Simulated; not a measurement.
**AlFH3NSi: single points with varied inputs**

How do the results and run time of AlFH3NSi respond when the settings are drawn wide?

Computed with an electronic-structure code, Gaussian basis. Level: the settings change from run to run.

## 1. The molecule

The geometry comes from an earlier relaxation with PBE0-D4 in a triple-zeta def2 set; it is a stationary point, not always the lowest conformer.

SMILES `[F][Al]1[NH][SiH2]1`, 7 atoms, charge 0, spin multiplicity 1.

Atoms are counted from 1 here; the program's logs count them from 0.

Bond lengths: F1–Al2 1.642 Å, Al2–N3 1.763 Å, Al2–Si4 2.285 Å, N3–Si4 1.772 Å, N3–H5 1.009 Å, Si4–H6 1.492 Å, Si4–H7 1.492 Å. Angles: F1–Al2–N3 136.7°, F1–Al2–Si4 173.4°, N3–Al2–Si4 49.9°, Al2–N3–Si4 80.6°, Al2–N3–H5 150.7°, Si4–N3–H5 128.7°, Al2–Si4–N3 49.5°, Al2–Si4–H6 126.5°, Al2–Si4–H7 126.5°, N3–Si4–H6 116.6°, N3–Si4–H7 116.6°, H6–Si4–H7 106.2°.

## 2. wB97M-V/def2-TZVPD

Set apart from the defaults: atoms shaken by 0.03 Å, density fitting with cc-pVTZ-jkfit.

in.yaml

```yaml
crystal:
  periodic: [false, false, false]
  atoms:
    - {symbol: F, position_ang: [-0.237608, -2.701642, 1.391842]}
    - {symbol: Al, position_ang: [-0.258267, -1.199338, 0.640060]}
    - {symbol: N, position_ang: [0.884260, -0.074851, 0.065187]}
    - {symbol: Si, position_ang: [-0.541319, 0.734629, -0.415559]}
    - {symbol: H, position_ang: [1.871609, 0.189641, -0.043956]}
    - {symbol: H, position_ang: [-0.848344, 2.087273, 0.247511]}
    - {symbol: H, position_ang: [-0.728207, 0.958772, -1.820805]}
basis:
  gaussian: {orbitals: def2-TZVPD, fitting: {mean_field: cc-pVTZ-jkfit}}
hamiltonian: {xc: {name: wB97M-V}}
output: {forces: true}
```

On the command line:

```bash
$ dft run in.yaml --threads 2 --pin off --events-out ev --progress --plain --max-ram 4352MiB
```

The program printed:

```text
Functional definition: wB97M-V
  name "wB97M-V"
  cite "Mardirossian & Head-Gordon, J. Chem. Phys. 144, 214110 (2016) doi:10.1063/1.4952647"
  cite "Becke, J. Chem. Phys. 107, 8554 (1997) doi:10.1063/1.475007"
  cite "Vydrov & Van Voorhis, J. Chem. Phys. 133, 244103 (2010) doi:10.1063/1.3521275"
  # Of w^i u^j: cxij and so on, Table III.
  parameter omega = 0.3/bohr
  parameter cx = 0.15
  parameter cx01 = 1.007
  parameter cx10 = 0.259
  parameter css00 = 0.443
  parameter css04 = -1.437
  parameter css10 = -4.535
  parameter css20 = -3.390
  parameter css43 = 4.278
  parameter cos00 = 1.000
  parameter cos10 = 1.358
  parameter cos20 = 2.924
  parameter cos21 = -8.812
  parameter cos60 = -1.390
  parameter cos61 = 9.142
  parameter b = 6.0
  parameter c = 0.01
  gx(w, u) = 1 - cx + cx01*u + cx10*w
  gss(w, u) = css00 + css04*u^4 + css10*w + css20*w^2 + css43*w^4*u^3
  gos(w, u) = cos00 + cos10*w + (cos20 + cos21*u)*w^2 + (cos60 + cos61*u)*w^6
  exchange = spin_sum(e_x_unif_sr(omega)*gx(b97_w, b97_u_x)) + cx*exact_x_sr(omega) + exact_x_lr(omega)
  correlation = spin_sum(e_c_pw_mod_same_spin*gss(b97_w, b97_u_same))
      + integral(e_c_pw_mod_opposite_spin*gos(b97_w_opposite, b97_u_opposite)) + vv10(b, c)
490 factors; integrals over basis functions are off by at most 8.4e-1 eV
490 factors; integrals over basis functions are off by at most 1.6e-3 eV
mean field evaluation 1: about -18724.0916 eV, gradient 6.8e1 eV
mean field evaluation 2: about -18720.3635 eV, gradient 8.1e1 eV
mean field evaluation 4: about -18732.3663 eV, gradient 1.1e0 eV
mean field evaluation 8: about -18732.3781 eV, gradient 7.5e-2 eV
mean field evaluation 16: about -18732.3782 eV, gradient 5.1e-5 eV
mean field -18732.37817151 eV, -688.4022005409 hartree, gradient 5.1e-5 eV, S^2 0.000000; 0 other end points of the search recorded, 0 dependent functions left out
the calculation of the forces begins
reference -18732.37824248 eV, -688.4022031491 hartree; 23, 23 occupied and 167, 167 virtual orbitals, 490 factors
Total energy: -18732.37824248 eV, -688.4022031491 hartree
Atom 0 at    -0.237608    -2.701642     1.391842 Å, force     0.018972     0.760217    -0.344581 eV/Å
Atom 1 at    -0.258267    -1.199338     0.640060 Å, force    -1.115880    -2.421068     1.154539 eV/Å
Atom 2 at     0.884260    -0.074851     0.065187 Å, force     3.229694     0.512026    -0.134995 eV/Å
Atom 3 at    -0.541319     0.734629    -0.415559 Å, force    -1.473940     1.869206     0.547620 eV/Å
Atom 4 at     1.871609     0.189641    -0.043956 Å, force    -0.773693    -0.126727     0.039323 eV/Å
Atom 5 at    -0.848344     2.087273     0.247511 Å, force     0.212805    -0.710549    -0.331670 eV/Å
Atom 6 at    -0.728207     0.958772    -1.820805 Å, force    -0.097959     0.116895    -0.930236 eV/Å
Dipole moment:     0.198156     0.170312    -0.094481 e Å
```

Wall time 10 s (2 threads of Arm Neoverse V2, shared host); peak memory 0.44 GiB.

Largest force 3.273 eV/Å, dipole 1.33 D.

## 3. CAM-B3LYP/aug-cc-pVTZ

Options: finite nuclei, D3(BJ) dispersion.

in.yaml

```yaml
crystal:
  periodic: [false, false, false]
  atoms:
    - {symbol: F, position_ang: [-0.255155, -2.719762, 1.375876]}
    - {symbol: Al, position_ang: [-0.277783, -1.260133, 0.623583]}
    - {symbol: N, position_ang: [0.911597, -0.081330, 0.072742]}
    - {symbol: Si, position_ang: [-0.572379, 0.749166, -0.424407]}
    - {symbol: H, position_ang: [1.869239, 0.218279, -0.036482]}
    - {symbol: H, position_ang: [-0.856947, 2.058494, 0.231581]}
    - {symbol: H, position_ang: [-0.757372, 0.967286, -1.888594]}
basis:
  gaussian: {orbitals: aug-cc-pVTZ, nuclear_model: gaussian}
hamiltonian: {xc: {name: CAM-B3LYP}, dispersion: d3bj}
output: {forces: true}
```

Launched as before.

The program printed:

```text
Functional definition: CAM-B3LYP
  name "CAM-B3LYP"
  cite "Yanai, Tew & Handy, Chem. Phys. Lett. 393, 51 (2004) doi:10.1016/j.cplett.2004.06.011"
  cite "Iikura, Tsuneda, Yanai & Hirao, J. Chem. Phys. 115, 3540 (2001) doi:10.1063/1.1383587"
  cite "Becke, Phys. Rev. A 38, 3098 (1988) doi:10.1103/PhysRevA.38.3098"
  cite "Lee, Yang & Parr, Phys. Rev. B 37, 785 (1988) doi:10.1103/PhysRevB.37.785"
  cite "Vosko, Wilk & Nusair, Can. J. Phys. 58, 1200 (1980) doi:10.1139/p80-159"
  parameter alpha = 0.19
  parameter beta = 0.46
  parameter omega = 0.33/bohr
  parameter ac = 0.81
  # Exact exchange under (alpha + beta erf(omega r))/r, Becke's under what is left of 1/r.
  exchange = (1 - alpha - beta)*b88_x + beta*b88_x_sr(omega) + alpha*exact_x + beta*exact_x_lr(omega)
  correlation = (1 - ac)*vwn5_c + ac*lyp_c
1304 factors; their error is unknown
470 factors; integrals over basis functions are off by at most 3.3e-5 eV
mean field evaluation 1: about -18722.4891 eV, gradient 7.9e1 eV
mean field evaluation 2: about -18705.2886 eV, gradient 1.1e2 eV
mean field evaluation 4: about -18733.5047 eV, gradient 7.5e0 eV
mean field evaluation 8: about -18733.5881 eV, gradient 5.0e-2 eV
mean field evaluation 16: about -18733.6239 eV, gradient 3.4e-5 eV
mean field -18733.62389661 eV, -688.4479800941 hartree, gradient 3.4e-5 eV, S^2 0.000000; 0 other end points of the search recorded, 0 dependent functions left out
the calculation of the forces begins
reference -18733.62404963 eV, -688.4479857174 hartree; 23, 23 occupied and 238, 238 virtual orbitals, 1304 factors
Total energy: -18733.73991964 eV, -688.4522438619 hartree
Atom 0 at    -0.255155    -2.719762     1.375876 Å, force    -0.001895    -0.202392     0.104086 eV/Å
Atom 1 at    -0.277783    -1.260133     0.623583 Å, force    -0.006915     0.215262    -0.111132 eV/Å
Atom 2 at     0.911597    -0.081330     0.072742 Å, force     0.143678     0.026112    -0.006714 eV/Å
Atom 3 at    -0.572379     0.749166    -0.424407 Å, force    -0.119920     0.111842    -0.063170 eV/Å
Atom 4 at     1.869239     0.218279    -0.036482 Å, force    -0.058747    -0.040202     0.017934 eV/Å
Atom 5 at    -0.856947     2.058494     0.231581 Å, force     0.025583    -0.095808    -0.049210 eV/Å
Atom 6 at    -0.757372     0.967286    -1.888594 Å, force     0.018215    -0.014814     0.108207 eV/Å
Dipole moment:     0.110140     0.168127    -0.081355 e Å
```

It took 8.5 s on 2 threads of Arm Neoverse V2, shared host; peak memory 0.95 GiB.

Largest force 0.242 eV/Å, dipole 1.04 D.

## 4. B97M-V/cc-pVTZ-DK

This run has charge -1, multiplicity 2, restricted open-shell orbitals, density fitting with def2-universal-jkfit, high accuracy.

Edit in.yaml of step 3 so:

```diff
@@ -11,4 +11,7 @@
 basis:
-  gaussian: {orbitals: aug-cc-pVTZ, nuclear_model: gaussian}
-hamiltonian: {xc: {name: CAM-B3LYP}, dispersion: d3bj}
+  gaussian: {orbitals: cc-pVTZ-DK, fitting: {mean_field: def2-universal-jkfit}}
+total_charge: -1
+magnetization: {spin_polarized: false, initial_magnetization: 1}
+hamiltonian: {xc: {name: B97M-V}}
+accuracy: high
 output: {forces: true}
```

Same command.

The program printed:

```text
Functional definition: B97M-V
  name "B97M-V"
  cite "Mardirossian & Head-Gordon, J. Chem. Phys. 142, 074111 (2015) doi:10.1063/1.4907719"
  cite "Becke, J. Chem. Phys. 107, 8554 (1997) doi:10.1063/1.475007"
  cite "Vydrov & Van Voorhis, J. Chem. Phys. 133, 244103 (2010) doi:10.1063/1.3521275"
  # Of w^i u^j: cxij and so on, Table III.
  parameter cx00 = 1.000
  parameter cx01 = 1.308
  parameter cx02 = 1.901
  parameter cx10 = 0.416
  parameter cx11 = 3.070
  parameter css00 = 1.000
  parameter css02 = -1.855
  parameter css10 = -5.668
  parameter css32 = -20.497
  parameter css42 = -20.364
  parameter cos00 = 1.000
  parameter cos01 = 1.573
  parameter cos03 = -6.298
  parameter cos10 = 2.535
  parameter cos32 = -6.427
  parameter b = 6.0
  parameter c = 0.01
  gx(w, u) = cx00 + cx01*u + cx02*u^2 + (cx10 + cx11*u)*w
  gss(w, u) = css00 + css02*u^2 + css10*w + (css32*w^3 + css42*w^4)*u^2
  gos(w, u) = cos00 + cos01*u + cos03*u^3 + cos10*w + cos32*w^3*u^2
  exchange = spin_sum(e_x_unif_s*gx(b97_w, b97_u_x))
  correlation = spin_sum(e_c_pw_mod_same_spin*gss(b97_w, b97_u_same))
      + integral(e_c_pw_mod_opposite_spin*gos(b97_w_opposite, b97_u_opposite)) + vv10(b, c)
464 factors; integrals over basis functions are off by at most 1.1e0 eV
mean field evaluation 1: about -18755.8723 eV, gradient 4.6e1 eV
mean field evaluation 2: about -18755.8770 eV, gradient 4.6e1 eV
mean field evaluation 4: about -18760.0943 eV, gradient 1.4e1 eV
mean field evaluation 8: about -18760.9065 eV, gradient 3.2e-1 eV
mean field evaluation 16: about -18760.9067 eV, gradient 1.2e-4 eV
mean field evaluation 32: about -18758.8843 eV, gradient 7.1e0 eV
mean field -18760.90667818 eV, -689.4506038239 hartree, gradient 5.6e-8 eV, S^2 0.750000; 3 other end points of the search recorded, 0 dependent functions left out
the calculation of the forces begins
reference -18760.90668430 eV, -689.4506040489 hartree; 24, 23 occupied and 146, 147 virtual orbitals, 464 factors
Total energy: -18760.90668430 eV, -689.4506040489 hartree
Relativity: scalar
Atom 0 at    -0.255155    -2.719762     1.375876 Å, force     0.398492    -1.381741     0.729819 eV/Å
Atom 1 at    -0.277783    -1.260133     0.623583 Å, force    -0.700079    -0.623078     0.287900 eV/Å
Atom 2 at     0.911597    -0.081330     0.072742 Å, force     0.462473     0.547365    -0.260043 eV/Å
Atom 3 at    -0.572379     0.749166    -0.424407 Å, force    -0.511692     0.637706    -0.352254 eV/Å
Atom 4 at     1.869239     0.218279    -0.036482 Å, force    -0.154910     0.041383    -0.028570 eV/Å
Atom 5 at    -0.856947     2.058494     0.231581 Å, force     0.243050     0.496499     0.020069 eV/Å
Atom 6 at    -0.757372     0.967286    -1.888594 Å, force     0.262666     0.281866    -0.396921 eV/Å
Dipole moment:     0.413063    -0.064682     0.052675 e Å
```

It took 72 s on 2 threads of Arm Neoverse V2, shared host; peak memory 0.93 GiB.

Largest force 1.613 eV/Å.

## 5. PBE/ANO-RCC-VTZP

Edit in.yaml of step 4 so:

```diff
@@ -11,7 +11,4 @@
 basis:
-  gaussian: {orbitals: cc-pVTZ-DK, fitting: {mean_field: def2-universal-jkfit}}
-total_charge: -1
-magnetization: {spin_polarized: false, initial_magnetization: 1}
-hamiltonian: {xc: {name: B97M-V}}
-accuracy: high
+  gaussian: {orbitals: ANO-RCC-VTZP}
+hamiltonian: {xc: {name: PBE}}
 output: {forces: true}
```

The command is unchanged.

The program printed:

```text
Functional definition: PBE
  name "PBE"
  cite "Perdew, Burke & Ernzerhof, Phys. Rev. Lett. 77, 3865 (1996) doi:10.1103/PhysRevLett.77.3865"
  parent pbe
  parameter kappa = 0.804
  parameter beta = 0.06672455060314922
  exchange = pbe_x(kappa = kappa, mu = beta*pi^2/3)
  correlation = pbe_c(beta = beta)
1323 factors; their error is unknown
mean field evaluation 1: about -18739.5514 eV, gradient 8.9e1 eV
mean field evaluation 2: about -18640.9215 eV, gradient 1.8e2 eV
mean field evaluation 4: about -18752.6242 eV, gradient 3.5e1 eV
mean field evaluation 8: about -18754.7079 eV, gradient 1.8e-1 eV
mean field evaluation 16: about -18754.6791 eV, gradient 2.1e-4 eV
mean field -18754.67913034 eV, -689.2217456619 hartree, gradient 4.6e-5 eV, S^2 0.000000; 0 other end points of the search recorded, 0 dependent functions left out
the calculation of the forces begins
reference -18754.67919686 eV, -689.2217481064 hartree; 23, 23 occupied and 147, 147 virtual orbitals, 1323 factors
Total energy: -18754.67919686 eV, -689.2217481064 hartree
Relativity: scalar
Atom 0 at    -0.255155    -2.719762     1.375876 Å, force     0.024718    -0.721783     0.372651 eV/Å
Atom 1 at    -0.277783    -1.260133     0.623583 Å, force    -0.287921     0.299277    -0.167565 eV/Å
Atom 2 at     0.911597    -0.081330     0.072742 Å, force     0.335240    -0.080250     0.057030 eV/Å
Atom 3 at    -0.572379     0.749166    -0.424407 Å, force    -0.381481     0.194627    -0.118069 eV/Å
Atom 4 at     1.869239     0.218279    -0.036482 Å, force     0.363755     0.116570    -0.042910 eV/Å
Atom 5 at    -0.856947     2.058494     0.231581 Å, force    -0.032960     0.159271     0.072769 eV/Å
Atom 6 at    -0.757372     0.967286    -1.888594 Å, force    -0.021351     0.032288    -0.173906 eV/Å
Dipole moment:     0.142851     0.164385    -0.077893 e Å
```

Wall time 4.9 s (2 threads of Arm Neoverse V2, shared host).

Largest force 0.813 eV/Å, dipole 1.11 D.

## 6. B3LYP5/6-31++G**

Edit in.yaml of step 5 so:

```diff
@@ -11,4 +11,3 @@
 basis:
-  gaussian: {orbitals: ANO-RCC-VTZP}
-hamiltonian: {xc: {name: PBE}}
-output: {forces: true}
+  gaussian: {orbitals: "6-31++G**"}
+hamiltonian: {xc: {name: B3LYP5}}
```

Launched as before.

The program printed:

```text
Functional definition: B3LYP5
  name "B3LYP5"
  cite "Stephens, Devlin, Chabalowski & Frisch, J. Phys. Chem. 98, 11623 (1994) doi:10.1021/j100096a001"
  cite "Becke, Phys. Rev. A 38, 3098 (1988) doi:10.1103/PhysRevA.38.3098"
  cite "Lee, Yang & Parr, Phys. Rev. B 37, 785 (1988) doi:10.1103/PhysRevB.37.785"
  cite "Vosko, Wilk & Nusair, Can. J. Phys. 58, 1200 (1980) doi:10.1139/p80-159"
  parameter a0 = 0.2
  parameter ax = 0.72
  parameter ac = 0.81
  exchange = (1 - a0 - ax)*slater_x + ax*b88_x + a0*exact_x
  correlation = (1 - ac)*vwn5_c + ac*lyp_c
1011 factors; their error is unknown
mean field evaluation 1: about -18714.4287 eV, gradient 8.2e1 eV
mean field evaluation 2: about -18659.6958 eV, gradient 1.5e2 eV
mean field evaluation 4: about -18727.2898 eV, gradient 2.1e1 eV
mean field evaluation 8: about -18728.0360 eV, gradient 2.0e-1 eV
mean field evaluation 16: about -18728.0361 eV, gradient 1.1e-5 eV
mean field -18728.03609426 eV, -688.2426321453 hartree, gradient 1.1e-5 eV, S^2 0.000000; 0 other end points of the search recorded, 0 dependent functions left out
reference -18728.03642486 eV, -688.2426442945 hartree; 23, 23 occupied and 79, 79 virtual orbitals, 1011 factors
Total energy: -18728.03642486 eV, -688.2426442945 hartree
```

Wall time 1.6 s (2 threads of Arm Neoverse V2, shared host).

## 7. wPBEh/def2-SVPD

Set apart from the defaults: charge +1, multiplicity 2, coordinates scaled by 1.25, density fitting with def2-universal-jkfit.

in.yaml

```yaml
crystal:
  periodic: [false, false, false]
  atoms:
    - {symbol: F, position_ang: [-0.318944, -3.399703, 1.719845]}
    - {symbol: Al, position_ang: [-0.347228, -1.575166, 0.779479]}
    - {symbol: N, position_ang: [1.139496, -0.101662, 0.090928]}
    - {symbol: Si, position_ang: [-0.715474, 0.936458, -0.530509]}
    - {symbol: H, position_ang: [2.336549, 0.272849, -0.045603]}
    - {symbol: H, position_ang: [-1.071184, 2.573117, 0.289476]}
    - {symbol: H, position_ang: [-0.946714, 1.209107, -2.360742]}
basis:
  gaussian: {orbitals: def2-SVPD, fitting: {mean_field: def2-universal-jkfit}}
total_charge: 1
magnetization: {spin_polarized: true, initial_magnetization: 1}
hamiltonian: {xc: {name: wPBEh}}
output: {forces: true}
```

The command is unchanged.

The program printed:

```text
Functional definition: wPBEh
  name "wPBEh"
  cite "Heyd, Scuseria & Ernzerhof, J. Chem. Phys. 118, 8207 (2003) doi:10.1063/1.1564060"
  cite "Krukau, Vydrov, Izmaylov & Scuseria, J. Chem. Phys. 125, 224106 (2006) doi:10.1063/1.2404663"
  cite "Heyd & Scuseria, J. Chem. Phys. 120, 7274 (2004) doi:10.1063/1.1668634"
  cite "Ernzerhof & Perdew, J. Chem. Phys. 109, 3313 (1998) doi:10.1063/1.476928"
  cite "Perdew, Burke & Ernzerhof, Phys. Rev. Lett. 77, 3865 (1996) doi:10.1103/PhysRevLett.77.3865"
  parent pbe
  parameter a = 0.25
  parameter omega = 0.11/bohr
  exchange = wpbe_x - a*pbe_x_sr(omega) + a*exact_x_sr(omega)
  correlation = pbe_c
464 factors; integrals over basis functions are off by at most 4.8e-1 eV
464 factors; integrals over basis functions are off by at most 2.5e-7 eV
mean field evaluation 1: about -18672.9868 eV, gradient 7.7e1 eV
mean field evaluation 2: about -18278.2452 eV, gradient 2.0e2 eV
mean field evaluation 4: about -18689.4227 eV, gradient 4.3e1 eV
mean field evaluation 8: about -18700.7713 eV, gradient 1.3e0 eV
mean field evaluation 16: about -18700.7853 eV, gradient 4.5e-3 eV
mean field evaluation 32: about -18699.7269 eV, gradient 5.6e0 eV
mean field -18700.78533198 eV, -687.2411851027 hartree, gradient 4.7e-5 eV, S^2 0.761968; 4 other end points of the search recorded, 0 dependent functions left out
the calculation of the forces begins
reference -18700.78538548 eV, -687.2411870687 hartree; 23, 22 occupied and 92, 93 virtual orbitals, 464 factors
Total energy: -18700.78538548 eV, -687.2411870687 hartree
Atom 0 at    -0.318944    -3.399703     1.719845 Å, force     0.015706     4.400888    -2.264271 eV/Å
Atom 1 at    -0.347228    -1.575166     0.779479 Å, force     0.575642    -1.919962     1.015156 eV/Å
Atom 2 at     1.139496    -0.101662     0.090928 Å, force     2.025020     1.520344    -0.687396 eV/Å
Atom 3 at    -0.715474     0.936458    -0.530509 Å, force     0.506716     0.869754    -0.423815 eV/Å
Atom 4 at     2.336549     0.272849    -0.045603 Å, force    -4.366294    -1.440608     0.536376 eV/Å
Atom 5 at    -1.071184     2.573117     0.289476 Å, force     0.718558    -2.777707    -1.152419 eV/Å
Atom 6 at    -0.946714     1.209107    -2.360742 Å, force     0.524653    -0.652709     2.976371 eV/Å
Dipole moment:     0.159889     1.242727    -0.632088 e Å
```

Run time: 5.5 s. Hardware: 2 threads of Arm Neoverse V2, shared host.

Largest force 4.949 eV/Å, ⟨S²⟩ 0.762.

## 8. PBEsol/cc-pVTZ

This run has high accuracy.

in.yaml

```yaml
crystal:
  periodic: [false, false, false]
  atoms:
    - {symbol: F, position_ang: [-0.255155, -2.719762, 1.375876]}
    - {symbol: Al, position_ang: [-0.277783, -1.260133, 0.623583]}
    - {symbol: N, position_ang: [0.911597, -0.081330, 0.072742]}
    - {symbol: Si, position_ang: [-0.572379, 0.749166, -0.424407]}
    - {symbol: H, position_ang: [1.869239, 0.218279, -0.036482]}
    - {symbol: H, position_ang: [-0.856947, 2.058494, 0.231581]}
    - {symbol: H, position_ang: [-0.757372, 0.967286, -1.888594]}
basis:
  gaussian: {orbitals: cc-pVTZ}
hamiltonian: {xc: {name: PBEsol}}
accuracy: high
output: {forces: true}
```

Launched as before.

The program printed:

```text
Functional definition: PBEsol
  name "PBEsol"
  cite "Perdew et al., Phys. Rev. Lett. 100, 136406 (2008) doi:10.1103/PhysRevLett.100.136406"
  cite "Perdew, Burke & Ernzerhof, Phys. Rev. Lett. 77, 3865 (1996) doi:10.1103/PhysRevLett.77.3865"
  parent pbesol
  exchange = pbesol_x
  correlation = pbesol_c
2883 factors; integrals over basis functions are off by at most 3.4e-9 eV
mean field evaluation 1: about -18666.9749 eV, gradient 8.5e1 eV
mean field evaluation 2: about -18577.8557 eV, gradient 1.7e2 eV
mean field evaluation 4: about -18679.0350 eV, gradient 3.3e1 eV
mean field evaluation 8: about -18680.8073 eV, gradient 5.5e-1 eV
mean field evaluation 16: about -18680.8064 eV, gradient 1.4e-4 eV
mean field -18680.80637980 eV, -686.5069721524 hartree, gradient 4.4e-8 eV, S^2 0.000000; 0 other end points of the search recorded, 0 dependent functions left out
the calculation of the forces begins
reference -18680.80638402 eV, -686.5069723073 hartree; 23, 23 occupied and 147, 147 virtual orbitals, 2883 factors
Total energy: -18680.80638402 eV, -686.5069723073 hartree
Atom 0 at    -0.255155    -2.719762     1.375876 Å, force     0.015723    -0.585443     0.302058 eV/Å
Atom 1 at    -0.277783    -1.260133     0.623583 Å, force    -0.239164     0.216329    -0.122585 eV/Å
Atom 2 at     0.911597    -0.081330     0.072742 Å, force     0.095206    -0.126135     0.069372 eV/Å
Atom 3 at    -0.572379     0.749166    -0.424407 Å, force    -0.260722     0.051222    -0.038589 eV/Å
Atom 4 at     1.869239     0.218279    -0.036482 Å, force     0.477074     0.164318    -0.062162 eV/Å
Atom 5 at    -0.856947     2.058494     0.231581 Å, force    -0.053300     0.241012     0.122474 eV/Å
Atom 6 at    -0.757372     0.967286    -1.888594 Å, force    -0.034817     0.038698    -0.270567 eV/Å
Dipole moment:     0.167195     0.141065    -0.064747 e Å
```

Wall time 9.5 s (2 threads of Arm Neoverse V2, shared host); peak memory 0.6 GiB.

Largest force 0.659 eV/Å, dipole 1.10 D.

(Continued in part 2 of 2.)
